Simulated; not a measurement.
**The series with 55 electrons, Cs to Lr⁴⁸⁺**

The task here is to estimate one member of a computed series from the others.

The numbers are computed with a radial shooting solver on a logarithmic mesh, Libxc functionals (Dirac Kohn-Sham, PBEsol, spin-unpolarised, spherical densities, point nucleus; open shells fill j = l - 1/2 first), except any that are marked as measured or tabulated.

### The atom as given

- electrons: 55
- ions: Cs, Eu⁸⁺, Lu¹⁶⁺, Au²⁴⁺, Fr³²⁺, Am⁴⁰⁺, Lr⁴⁸⁺
- configuration: NIST ground configuration of each

The first run:

The run's settings:

```text
Z 55
configuration [Xe] 6s1
relativity Dirac
functional pbe_sol,pbe_sol
spin unpolarised
j_filling energy
nucleus point
c 137.035999084
```

Steps of the session up to this table: Cs, [Xe] 6s1; Eu⁸⁺, [Kr] 4d10 4f5 5s2 5p2; Lu¹⁶⁺, [Kr] 4d10 4f9; Au²⁴⁺, [Kr] 4d10 4f9; Fr³²⁺, [Kr] 4d10 4f9; Am⁴⁰⁺, [Kr] 4d10 4f9; Lr⁴⁸⁺, [Kr] 4d10 4f9.

One table of the session follows, with a row left open; its other results are not shown here.

```
  ion  E (hartree)  ε(4s1/2) (eV)  ε(4p1/2) (eV)  ε(4p3/2) (eV)  ε(4d3/2) (eV)
   Cs            ?              ?              ?              ?              ?
 Eu⁸⁺  -10831.5817        -469.04        -401.11        -371.56        -259.43
Lu¹⁶⁺  -14486.3564        -843.56        -754.96        -698.45        -551.93
Au²⁴⁺  -18793.3891        -1394.1        -1281.6        -1177.5        -993.23
Fr³²⁺  -23807.4615        -2097.9        -1958.8        -1777.7        -1554.2
Am⁴⁰⁺  -29613.2313        -2969.2        -2800.1        -2498.5        -2234.5
Lr⁴⁸⁺  -36337.2892        -4032.4        -3828.7        -3341.6        -3035.7
```

**Question.** Estimate the row for Cs.

The run gave: E (hartree): -7787.1475; ε(4s1/2) (eV): -219.77; ε(4p1/2) (eV): -170.07; ε(4p3/2) (eV): -156.27; ε(4d3/2) (eV): -75.469. In the column «E (hartree)» it is the highest.

Run times: 7 timed runs behind this needed 0.17 to 0.21 s of wall time each (median 0.18 s), on one thread (processor not recorded).
